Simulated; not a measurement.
# TlSn: a two-dimensional strain map, part 2 of 2

This session takes TlSn and sets out to strain the cell in the xy plane and along z independently.

DFT r2SCAN, scalar-relativistic, plane waves, PAW. The steps go on from the part before.

### 19 Point p = 0.015, q = -0.030

File input.yaml:

```yaml
crystal:
  lattice:
    - [3.6689508134, 0.0, 0.0]
    - [0.0, 3.6689508134, 0.0]
    - [0.0, 0.0, 4.24375]
  atoms:
    - { symbol: Tl, position: [0.0, 0.0, 0.0] }
    - { symbol: Sn, position: [0.5, 0.5, 0.5] }
basis:
  ecutwfc: 500
kpoints:
  mp_grid: { grid: [14, 14, 12] }
hamiltonian:
  xc: r2scan
scf:
  occupations: { method: gaussian, width: 0.15 }
output:
  forces: true
  stress: true
  eigenvalues: true
```

Run with:

```
> dft run input.yaml --threads 1 --pin off --max-ram 2560MiB --backend cpu --events-out ev --progress --plain --runs-dir out
```

Output, shortened:

```text
[...]
SCF converged after 7 iterations
Free energy (F): -17496.893706 eV
[...]
E sigma→0 (E₀):  -17496.887942 eV
Entropy (-TS):   -0.011527 eV (-5.764 meV/atom)
Fermi energy:    10.187147 eV
[...]
--- Forces (eV/Å), atoms counted from 1 ---
  atom   1  Tl    -0.00000000    -0.00000000     0.00000000
  atom   2  Sn     0.00000000    -0.00000000    -0.00000000
[...]
--- Stress (GPa, compression-positive) ---
       -0.215361       0.000000       0.000000
        0.000000      -0.215361       0.000000
        0.000000       0.000000       0.905462
  P = ⅓ Tr σ = 0.1582 GPa (1.582 kbar)
--- Band table (eV; the first three rows and the last of 252) ---
  k-point 0: bands = ["-12.0906", "-12.0605", "-12.0314", "-12.0314", "-12.0230", "-1.9430", "-1.8361", "-1.6444", "-1.6444", "-1.6047", "-0.6760", "7.6142", "8.8970", "11.5515", "11.5515", "15.6449", "16.3266", "19.4251"]
[...]
```

Wall time 35 s (1 thread of Arm Neoverse V1, shared host); peak memory 0.62 GiB.

### 20 p = 0.015, q = 0.000

Edit input.yaml of step 19 so:

```diff
@@ -4,3 +4,3 @@
     - [0.0, 3.6689508134, 0.0]
-    - [0.0, 0.0, 4.24375]
+    - [0.0, 0.0, 4.375]
   atoms:
@@ -20 +20,5 @@
   eigenvalues: true
+  write_density: true
+  write_potential: true
+  elf: true
+  volumetric_format: npy
```

Run with:

```
> dft run input.yaml --threads 1 --pin off --max-ram 2560MiB --backend cpu --events-out ev --progress --plain --runs-dir out
```

Output:

```text
[... 35 lines left out ...]
SCF 1 converged in 7 iterations: F = -17496.897771 eV  dr2 = 4.20e-8
SCF converged after 7 iterations
Free energy (F): -17496.897771 eV
Harris-Foulkes:  -17496.897771 eV  (|F-HF|=3.35e-8)
Internal energy: -17496.887780 eV  (E = F + TS)
E sigma→0 (E₀):  -17496.892776 eV
Entropy (-TS):   -0.009991 eV (-4.995 meV/atom)
Fermi energy:    9.767600 eV
--- Per-component energies (eV) ---
  E_band       = -108.917436
  E_kinetic    = 519.335262
  E_local      = -1777.488257  (includes V_loc(G=0)·N_el)
  E_nonlocal   = 284.050980
  E_hartree    = 873.826268
  E_xc         = -593.100028
  E_vxc        = -260.950821  (∫ρ·V_xc dr)
  E_paw        = -14349.092891  (= ΣΔE_a)
  E_vpaw       = -640.344855  (= ΣTr[D̂ρ^β])
  E_aug_tail   = 0.000018  (compensation charges beyond the density's cutoff)
  E_vtau       = 18.823630  (kinetic-family band-sum trace: ∫τ·v_τ [+ j·A + Jᵃ·Aᵃ] dr)
  E_ewald      = -2456.194214
  E_core_change = 1.775081  (= ΣΔE_core)
  E_smearing   = -0.009991  (= −TS)
  E_closure    = 0.000000  (closes the sum)
  Σ components = -17496.897771   (vs F -17496.897771, Δ=0.00e0)
--- Forces (eV/Å), atoms counted from 1 ---
  atom   1  Tl     0.00000000     0.00000000     0.00000000
  atom   2  Sn     0.00000000     0.00000000     0.00000000
  max |Σ_I F_I| component: 4.46e-29 eV/Å
--- Stress (GPa, compression-positive) ---
       -1.398206       0.000000       0.000000
        0.000000      -1.398206       0.000000
        0.000000       0.000000      -0.224442
  P = ⅓ Tr σ = -1.0070 GPa (-10.070 kbar)
--- Band table (eV; the first three rows and the last of 252) ---
  k-point 0: bands = ["-12.5101", "-12.4778", "-12.4505", "-12.4505", "-12.4419", "-2.3407", "-2.2229", "-2.0432", "-2.0432", "-2.0020", "-0.8909", "6.8388", "8.2602", "11.3338", "11.3338", "15.2849", "15.9920", "18.6971"]
  k-point 1: bands = ["-12.5101", "-12.4770", "-12.4506", "-12.4506", "-12.4419", "-2.3405", "-2.2183", "-2.0459", "-2.0459", "-2.0021", "-0.8312", "6.1436", "8.9670", "11.4062", "11.4062", "15.4209", "16.0175", "18.3700"]
  k-point 2: bands = ["-12.5099", "-12.4749", "-12.4509", "-12.4509", "-12.4418", "-2.3400", "-2.2065", "-2.0531", "-2.0531", "-2.0023", "-0.6511", "5.0682", "10.0619", "11.6207", "11.6207", "15.8339", "16.0920", "17.6167"]
  k-point 251: bands = ["-12.4859", "-12.4741", "-12.4741", "-12.4281", "-12.4025", "-2.3016", "-2.2404", "-2.2404", "-1.9639", "-1.8633", "4.5297", "5.5637", "8.7216", "8.7216", "9.7824", "9.7824", "9.8846", "10.4897"]
```

It took 45 s on 1 thread of Arm Neoverse V1, shared host; peak memory 0.61 GiB.

Density in a lattice plane of the grid's cell (edges 3.67 and 4.38 Å, at 0.000 of the third edge), which holds Tl.

Values in e/Å³, 12 rows by 10 columns:
```
5.69 3.83 1.41 0.38 0.12 0.08 0.12 0.38 1.41 3.83
2.02 1.44 0.62 0.22 0.10 0.07 0.10 0.22 0.62 1.44
0.50 0.40 0.23 0.13 0.08 0.07 0.08 0.13 0.23 0.40
0.14 0.12 0.10 0.09 0.08 0.08 0.08 0.09 0.10 0.12
0.06 0.06 0.07 0.08 0.09 0.09 0.09 0.08 0.07 0.06
0.04 0.05 0.06 0.07 0.09 0.10 0.09 0.07 0.06 0.05
0.06 0.06 0.07 0.08 0.09 0.09 0.09 0.08 0.07 0.06
0.14 0.12 0.10 0.09 0.08 0.08 0.08 0.09 0.10 0.12
0.50 0.40 0.23 0.13 0.08 0.07 0.08 0.13 0.23 0.40
2.02 1.44 0.62 0.22 0.10 0.07 0.10 0.22 0.62 1.44
5.69 3.83 1.41 0.38 0.12 0.08 0.12 0.38 1.41 3.83
9.15 5.65 1.96 0.48 0.14 0.08 0.14 0.48 1.96 5.65
```
Columns run along the first of these edges and rows up along the second, over one cell in 10 and 12 even steps from the bottom left corner. Atoms in the plane (fractional): Tl at (0.00, 0.00).

ELF in the same plane.

Ten even steps from ' ' (0.01) to '@' (0.40):
```
    ..++@@@@%%##++--::--++##%%@@@@++..  
..::==%%@@@@%%**==--::--==**%%@@@@%%==::
**##%%@@@@%%##**==--::--==**##%%@@@@%%##
@@@@@@@@%%##**++==------==++**##%%@@@@@@
@@%%%%%%##**++======--======++**##%%%%%%
######**++++==================++++**####
++++++==========++++++++++==========++++
------------==++++******++++==----------
......::::--==++**********++==--::::....
........::--==++**********++==--::......
......::::--==++**********++==--::::....
------------==++++******++++==----------
++++++==========++++++++++==========++++
######**++++==================++++**####
@@%%%%%%##**++======--======++**##%%%%%%
@@@@@@@@%%##**++==------==++**##%%@@@@@@
**##%%@@@@%%##**==--::--==**##%%@@@@%%##
..::==%%@@@@%%**==--::--==**%%@@@@%%==::
    ..++@@@@%%##++--::--++##%%@@@@++..  
..    ==%%@@%%##++--::--++##%%@@%%==    
```
Columns run along the first of these edges and rows up along the second, over one cell in 20 and 20 even steps from the bottom left corner. Atoms in the plane (fractional): Tl at (0.00, 0.00).

Both are smooth fields of the valence electrons: close to the nuclei they are not physical.

### 21 At p = 0.015, q = 0.030

Edit input.yaml of step 20 so:

```diff
@@ -4,3 +4,3 @@
     - [0.0, 3.6689508134, 0.0]
-    - [0.0, 0.0, 4.375]
+    - [0.0, 0.0, 4.50625]
   atoms:
@@ -20,5 +20 @@
   eigenvalues: true
-  write_density: true
-  write_potential: true
-  elf: true
-  volumetric_format: npy
```

Run with:

```
> dft run input.yaml --threads 1 --pin off --max-ram 2560MiB --backend cpu --events-out ev --progress --plain --runs-dir out
```

Output, shortened:

```text
[...]
SCF converged after 7 iterations
Free energy (F): -17496.888646 eV
[...]
E sigma→0 (E₀):  -17496.883610 eV
Entropy (-TS):   -0.010073 eV (-5.036 meV/atom)
Fermi energy:    9.370836 eV
[...]
--- Forces (eV/Å), atoms counted from 1 ---
  atom   1  Tl     0.00000000     0.00000000     0.00000000
  atom   2  Sn     0.00000000    -0.00000000     0.00000000
[...]
--- Stress (GPa, compression-positive) ---
       -2.254084       0.000000       0.000000
        0.000000      -2.254084       0.000000
        0.000000       0.000000      -1.369576
  P = ⅓ Tr σ = -1.9592 GPa (-19.592 kbar)
--- Band table (eV; the first three rows and the last of 252) ---
  k-point 0: bands = ["-12.9038", "-12.8731", "-12.8461", "-12.8461", "-12.8352", "-2.7182", "-2.5930", "-2.4215", "-2.4215", "-2.3791", "-1.0934", "6.1012", "7.6887", "11.1285", "11.1285", "14.9648", "15.6803", "18.0329"]
[...]
```

Run time: 38 s. Hardware: 1 thread of Arm Neoverse V1, shared host; peak memory 0.64 GiB.

### 22 p = 0.030, q = -0.015

Edit input.yaml of step 21 so:

```diff
@@ -2,5 +2,5 @@
   lattice:
-    - [3.6689508134, 0.0, 0.0]
-    - [0.0, 3.6689508134, 0.0]
-    - [0.0, 0.0, 4.50625]
+    - [3.7231717614, 0.0, 0.0]
+    - [0.0, 3.7231717614, 0.0]
+    - [0.0, 0.0, 4.309375]
   atoms:
```

Run with:

```
> dft run input.yaml --threads 1 --pin off --max-ram 2560MiB --backend cpu --events-out ev --progress --plain --runs-dir out
```

Output, shortened:

```text
[...]
SCF converged after 7 iterations
Free energy (F): -17496.882427 eV
[...]
E sigma→0 (E₀):  -17496.876866 eV
Entropy (-TS):   -0.011122 eV (-5.561 meV/atom)
Fermi energy:    9.558654 eV
[...]
--- Forces (eV/Å), atoms counted from 1 ---
  atom   1  Tl    -0.00000000    -0.00000000     0.00000000
  atom   2  Sn     0.00000000     0.00000000     0.00000000
[...]
--- Stress (GPa, compression-positive) ---
       -1.858838       0.000000       0.000000
        0.000000      -1.858838       0.000000
        0.000000       0.000000      -0.756118
  P = ⅓ Tr σ = -1.4913 GPa (-14.913 kbar)
--- Band table (eV; the first three rows and the last of 252) ---
  k-point 0: bands = ["-12.7008", "-12.6748", "-12.6505", "-12.6505", "-12.6435", "-2.4955", "-2.3970", "-2.2310", "-2.2310", "-2.1971", "-0.9887", "6.7658", "8.3638", "10.9139", "10.9139", "14.9400", "15.6215", "18.4005"]
[...]
```

Run time: 35 s. Hardware: 1 thread of Arm Neoverse V1, shared host; peak memory 0.66 GiB.

### 23 p = 0.030, q = 0.015

Edit input.yaml of step 22 so:

```diff
@@ -4,3 +4,3 @@
     - [0.0, 3.7231717614, 0.0]
-    - [0.0, 0.0, 4.309375]
+    - [0.0, 0.0, 4.440625]
   atoms:
```

Run with:

```
> dft run input.yaml --threads 1 --pin off --max-ram 2560MiB --backend cpu --events-out ev --progress --plain --runs-dir out
```

Output, shortened:

```text
[...]
SCF converged after 7 iterations
Free energy (F): -17496.868959 eV
[...]
E sigma→0 (E₀):  -17496.864050 eV
Entropy (-TS):   -0.009819 eV (-4.909 meV/atom)
Fermi energy:    9.159607 eV
[...]
--- Forces (eV/Å), atoms counted from 1 ---
  atom   1  Tl    -0.00000000     0.00000000     0.00000000
  atom   2  Sn     0.00000000    -0.00000000     0.00000000
[...]
--- Stress (GPa, compression-positive) ---
       -2.777048       0.000000       0.000000
        0.000000      -2.777048       0.000000
        0.000000       0.000000      -1.656483
  P = ⅓ Tr σ = -2.4035 GPa (-24.035 kbar)
--- Band table (eV; the first three rows and the last of 252) ---
  k-point 0: bands = ["-13.0974", "-13.0697", "-13.0469", "-13.0469", "-13.0396", "-2.8749", "-2.7664", "-2.6107", "-2.6107", "-2.5760", "-1.1924", "6.0432", "7.7650", "10.7084", "10.7084", "14.5963", "15.3084", "17.7167"]
[...]
```

Wall time 40 s (1 thread of Arm Neoverse V1, shared host); peak memory 0.68 GiB.

### 24 At p = -0.015, q = -0.015

Edit input.yaml of step 23 so:

```diff
@@ -2,5 +2,5 @@
   lattice:
-    - [3.7231717614, 0.0, 0.0]
-    - [0.0, 3.7231717614, 0.0]
-    - [0.0, 0.0, 4.440625]
+    - [3.5605089174, 0.0, 0.0]
+    - [0.0, 3.5605089174, 0.0]
+    - [0.0, 0.0, 4.309375]
   atoms:
```

Run with:

```
> dft run input.yaml --threads 1 --pin off --max-ram 2560MiB --backend cpu --events-out ev --progress --plain --runs-dir out
```

Output, shortened:

```text
Warning: RAYON_NUM_THREADS=1 ignored (pool sized by the plan → 1); use --threads N
[...]
[... 4 set-up lines as earlier in the session ...]
[...]
Crystal: 2 atoms, lattice volume = 54.631 Å³
[...]
  atom   2  Sn     0.00000000    -0.00000000    -0.00000000
[...]
--- Stress (GPa, compression-positive) ---
        1.902405       0.000000       0.000000
        0.000000       1.902405       0.000000
        0.000000       0.000000       2.869186
  P = ⅓ Tr σ = 2.2247 GPa (22.247 kbar)
--- Band table (eV; the first three rows and the last of 252) ---
  k-point 0: bands = ["-11.4618", "-11.4194", "-11.3807", "-11.3807", "-11.3668", "-1.4059", "-1.2629", "-1.0290", "-1.0290", "-0.9705", "-0.3515", "8.1484", "9.0144", "12.5787", "12.5787", "16.6220", "17.3111", "20.4444"]
[...]
```

Wall time 32 s (1 thread of Arm Neoverse V1, shared host); peak memory 0.6 GiB.

### 25 At p = -0.015, q = 0.015

Edit input.yaml of step 24 so:

```diff
@@ -4,3 +4,3 @@
     - [0.0, 3.5605089174, 0.0]
-    - [0.0, 0.0, 4.309375]
+    - [0.0, 0.0, 4.440625]
   atoms:
```

Run with:

```
> dft run input.yaml --threads 1 --pin off --max-ram 2560MiB --backend cpu --events-out ev --progress --plain --runs-dir out
```

Output, shortened:

```text
[...]
SCF converged after 7 iterations
Free energy (F): -17496.910174 eV
[...]
E sigma→0 (E₀):  -17496.905378 eV
Entropy (-TS):   -0.009591 eV (-4.796 meV/atom)
Fermi energy:    10.447711 eV
[...]
--- Forces (eV/Å), atoms counted from 1 ---
  atom   1  Tl     0.00000000     0.00000000     0.00000000
  atom   2  Sn     0.00000000     0.00000000     0.00000000
[...]
--- Stress (GPa, compression-positive) ---
        0.550538       0.000000       0.000000
        0.000000       0.550538       0.000000
        0.000000       0.000000       1.368973
  P = ⅓ Tr σ = 0.8233 GPa (8.233 kbar)
--- Band table (eV; the first three rows and the last of 252) ---
  k-point 0: bands = ["-11.8901", "-11.8486", "-11.8105", "-11.8105", "-11.7946", "-1.8100", "-1.6591", "-1.4344", "-1.4344", "-1.3745", "-0.5709", "7.3231", "8.4004", "12.3542", "12.3542", "16.2912", "16.9665", "19.7280"]
[...]
```

Run time: 34 s. Hardware: 1 thread of Arm Neoverse V1, shared host; peak memory 0.63 GiB.

### 26 At p = 0.015, q = -0.015

Edit input.yaml of step 25 so:

```diff
@@ -2,5 +2,5 @@
   lattice:
-    - [3.5605089174, 0.0, 0.0]
-    - [0.0, 3.5605089174, 0.0]
-    - [0.0, 0.0, 4.440625]
+    - [3.6689508134, 0.0, 0.0]
+    - [0.0, 3.6689508134, 0.0]
+    - [0.0, 0.0, 4.309375]
   atoms:
```

Run with:

```
> dft run input.yaml --threads 1 --pin off --max-ram 2560MiB --backend cpu --events-out ev --progress --plain --runs-dir out
```

Output, shortened:

```text
Warning: RAYON_NUM_THREADS=1 ignored (pool sized by the plan → 1); use --threads N
[...]
[... 4 set-up lines as earlier in the session ...]
[...]
Crystal: 2 atoms, lattice volume = 58.009 Å³
[...]
  atom   2  Sn     0.00000000     0.00000000     0.00000000
[...]
--- Stress (GPa, compression-positive) ---
       -0.868712       0.000000       0.000000
        0.000000      -0.868712       0.000000
        0.000000       0.000000       0.385069
  P = ⅓ Tr σ = -0.4508 GPa (-4.508 kbar)
--- Band table (eV; the first three rows and the last of 252) ---
  k-point 0: bands = ["-12.3039", "-12.2721", "-12.2441", "-12.2441", "-12.2359", "-2.1444", "-2.0315", "-1.8463", "-1.8463", "-1.8058", "-0.7851", "7.2219", "8.5700", "11.4411", "11.4411", "15.4594", "16.1562", "19.0523"]
[...]
```

Run time: 35 s. Hardware: 1 thread of Arm Neoverse V1, shared host; peak memory 0.62 GiB.

### 27 p = 0.015, q = 0.015

Edit input.yaml of step 26 so:

```diff
@@ -4,3 +4,3 @@
     - [0.0, 3.6689508134, 0.0]
-    - [0.0, 0.0, 4.309375]
+    - [0.0, 0.0, 4.440625]
   atoms:
```

Run with:

```
> dft run input.yaml --threads 1 --pin off --max-ram 2560MiB --backend cpu --events-out ev --progress --plain --runs-dir out
```

Output, shortened:

```text
[...]
SCF converged after 7 iterations
Free energy (F): -17496.894807 eV
[...]
E sigma→0 (E₀):  -17496.890017 eV
Entropy (-TS):   -0.009580 eV (-4.790 meV/atom)
Fermi energy:    9.569207 eV
[...]
--- Forces (eV/Å), atoms counted from 1 ---
  atom   1  Tl    -0.00000000    -0.00000000     0.00000000
  atom   2  Sn     0.00000000    -0.00000000    -0.00000000
[...]
--- Stress (GPa, compression-positive) ---
       -1.842018       0.000000       0.000000
        0.000000      -1.842018       0.000000
        0.000000       0.000000      -0.843460
  P = ⅓ Tr σ = -1.5092 GPa (-15.092 kbar)
--- Band table (eV; the first three rows and the last of 252) ---
  k-point 0: bands = ["-12.7098", "-12.6780", "-12.6510", "-12.6510", "-12.6414", "-2.5321", "-2.4102", "-2.2350", "-2.2350", "-2.1932", "-0.9937", "6.4652", "7.9668", "11.2297", "11.2297", "15.1203", "15.8336", "18.3578"]
[...]
```

It took 38 s on 1 thread of Arm Neoverse V1, shared host; peak memory 0.64 GiB.

### 28 The scan collected

Energy above the undisturbed cell in meV/atom; points alike by symmetry are filled in, and a dash was not computed:

```
 p \ q  -0.030  -0.015  0.000  0.015  0.030
-0.030    35.7    23.3   13.1    5.1   -1.3
-0.015    17.7     9.0    2.6   -1.8   -4.6
 0.000     8.5     3.2    0.0   -1.2   -0.8
 0.015     6.4     4.6    4.4    5.9    9.0
 0.030    10.6    12.1   14.8   18.8   24.2
```

Pressure in GPa:

| p \ q | -0.030 | -0.015 | 0.000 | 0.015 | 0.030 |
| --- | --- | --- | --- | --- | --- |
| -0.030 | 4.9 | 3.9 | 3.1 | 2.3 | 1.6 |
| -0.015 | 3.0 | 2.2 | 1.5 | 0.8 | 0.2 |
| 0.000 | 1.5 | 0.8 | 0.1 | -0.4 | -1.0 |
| 0.015 | 0.2 | -0.5 | -1.0 | -1.5 | -2.0 |
| 0.030 | -1.0 | -1.5 | -2.0 | -2.4 | -2.8 |

### 29 Outcome

This closing draws on all 2 parts.

| quantity | value |
| --- | --- |
| highest point | 35.7 meV/atom at (p, q) = (-0.030, -0.030) |
| lowest point away from the origin | -4.6 meV/atom at (-0.015, 0.030) |

**Reading.** Of the points run, the lowest is (-0.015, 0.030), 4.6 meV/atom below the undisturbed cell, which was taken as given and not relaxed at this level. At |p| = |q| = 0.030, points where p and q have the same sign cost 30.0 meV/atom on average, those of opposite sign 4.6: stretching in the plane is cheaper with a contraction along z. The runs treat Tl without spin-orbit coupling.
